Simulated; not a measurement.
**GeHO (doublet): inputs that go wrong at angle O2–Ge1–H3 = 112.9°**

2 inputs are run for GeHO (doublet) as typed; the log has to tell whether the result can be used and what must change.

Method: the settings change from run to run; program: unnamed code, Gaussian basis.

23 further runs of the same task are left out: 10 for a known fault of the program, 9 that didn't finish, 4 set aside as unsound or not needed.

**1. What is computed**

The geometry derives from a PBE0/def2-TZVP stationary point (not a proven minimum). One angle is set to the value named; bond lengths are kept. No spin-orbit coupling is included. The filled d shell of Ge may be among the frozen orbitals whatever the setting's name suggests; the logs give the count.

3 atoms, charge 0, spin multiplicity 2.

Atoms are counted from 1 here; the program's logs count them from 0.

Bond lengths: Ge1–O2 1.651 Å, Ge1–H3 1.599 Å. Angles: O2–Ge1–H3 112.9°.

As a file:

```xyz
3

Ge    0.0000   -0.0405    0.2854
O     0.0000    0.0973   -1.3603
H     0.0000    1.3757    1.0274
```

**2. Try 1**

File in.yaml:

```yaml
crystal:
  periodic: [false, false, false]
  atoms:
    - {symbol: Ge, position_ang: [0.000000, -0.040516, 0.285357]}
    - {symbol: O, position_ang: [0.000000, 0.097280, -1.360296]}
    - {symbol: H, position_ang: [0.000000, 1.375714, 1.027442]}
basis:
  gaussian: {orbitals: cc-pVDZ}
magnetization: {spin_polarized: false, initial_magnetization: 1}
correlation: {active_space: {ras: {orbitals: [5, 1, 25], electrons: 12, max_holes: 2, max_particles: 2}, fixed_orbitals: true}}
output: {forces: true}
```

Command:

```bash
$ dft run in.yaml --threads 1 --pin off --events-out ev --progress --plain --max-ram 2393MiB
```

The program printed:

```text
Functional definition: HF
  name "HF"
  cite "Fock, Z. Phys. 61, 126 (1930) doi:10.1007/BF01340294"
  parent pbe
  exchange = exact_x
  correlation = 0
503 factors; integrals over basis functions are off by at most 1.2e-3 eV
mean field evaluation 1: about -58518.0580 eV, gradient 4.6e1 eV
mean field evaluation 2: about -58518.0620 eV, gradient 4.6e1 eV
mean field evaluation 4: about -58523.1557 eV, gradient 6.4e0 eV
mean field evaluation 8: about -58523.3153 eV, gradient 2.2e-1 eV
mean field evaluation 16: about -58523.5324 eV, gradient 2.1e0 eV
mean field evaluation 32: about -58523.3157 eV, gradient 1.1e-1 eV
mean field evaluation 64: about -58523.3105 eV, gradient 2.0e-1 eV
mean field evaluation 96: about -58523.3148 eV, gradient 1.4e-1 eV
mean field evaluation 128: about -58523.3331 eV, gradient 4.0e-1 eV
mean field evaluation 160: about -58523.2862 eV, gradient 7.6e-1 eV
mean field -58523.65200226 eV, -2150.7045423270 hartree, gradient 8.1e-6 eV, S^2 0.750000; 7 other end points of the search recorded, 0 dependent functions left out
reference -58523.65200226 eV, -2150.7045423270 hartree; 21, 20 occupied and 25, 26 virtual orbitals, 503 factors
Error: 12 electrons in 31 orbitals form no window around the highest filled level of the reference
```

Wall time 6.5 s (1 thread of Intel Xeon Platinum 8259CL at 2.50GHz, shared host).

**Diagnosis.** The run stopped with an error. The electron count of the restricted space is wrong. Fix: count the correlated electrons again.

**3. Try 2**

File in.yaml:

```yaml
crystal:
  periodic: [false, false, false]
  atoms:
    - {symbol: Ge, position_ang: [0.000000, -0.040516, 0.285357]}
    - {symbol: O, position_ang: [0.000000, 0.097280, -1.360296]}
    - {symbol: H, position_ang: [0.000000, 1.375714, 1.027442]}
basis:
  gaussian: {orbitals: cc-pVDZ, fitting: {mean_field: def2-universal-jkfit}}
magnetization: {spin_polarized: false, initial_magnetization: 1}
correlation: {active_space: {window: {electrons: 17, orbitals: 14}}}
```

Same command.

The program printed:

```text
Functional definition: HF
  name "HF"
  cite "Fock, Z. Phys. 61, 126 (1930) doi:10.1007/BF01340294"
  parent pbe
  exchange = exact_x
  correlation = 0
361 factors; integrals over basis functions are off by at most 4.2e-1 eV
mean field evaluation 1: about -58518.0613 eV, gradient 4.6e1 eV
mean field evaluation 2: about -58508.8307 eV, gradient 7.7e1 eV
mean field evaluation 4: about -58523.2994 eV, gradient 9.6e-1 eV
mean field evaluation 8: about -58523.3146 eV, gradient 1.4e-1 eV
mean field evaluation 16: about -58523.6500 eV, gradient 3.6e-6 eV
mean field evaluation 32: about -58522.9685 eV, gradient 1.0e1 eV
mean field evaluation 64: about -58518.0635 eV, gradient 4.6e1 eV
mean field evaluation 96: about -58523.3330 eV, gradient 4.0e-1 eV
mean field -58523.65001122 eV, -2150.7044691577 hartree, gradient 3.6e-6 eV, S^2 0.750000; 7 other end points of the search recorded, 0 dependent functions left out
reference -58523.65001122 eV, -2150.7044691577 hartree; 21, 20 occupied and 25, 26 virtual orbitals, 361 factors
Error: with vectors over 6012006 determinants and the model space of their search the run needs 3.77 GiB of the host's memory, and 2.33 GiB are given
refused for memory
```

Wall time 6.5 s (1 thread of Intel Xeon Platinum 8259CL at 2.50GHz, shared host).

**Diagnosis.** The program refused it for memory. The method needs more than --max-ram allows. 

**4. How the runs ended**

```tsv
try	level	ended	cause	time
1	CISD/cc-pVDZ	stopped by an error	the electron count of the restricted space is wrong	6.5 s
2	CASSCF(17,14)/cc-pVDZ	out of memory	the method needs more than --max-ram allows	6.5 s
```

1 stopped by an error, 1 out of memory.
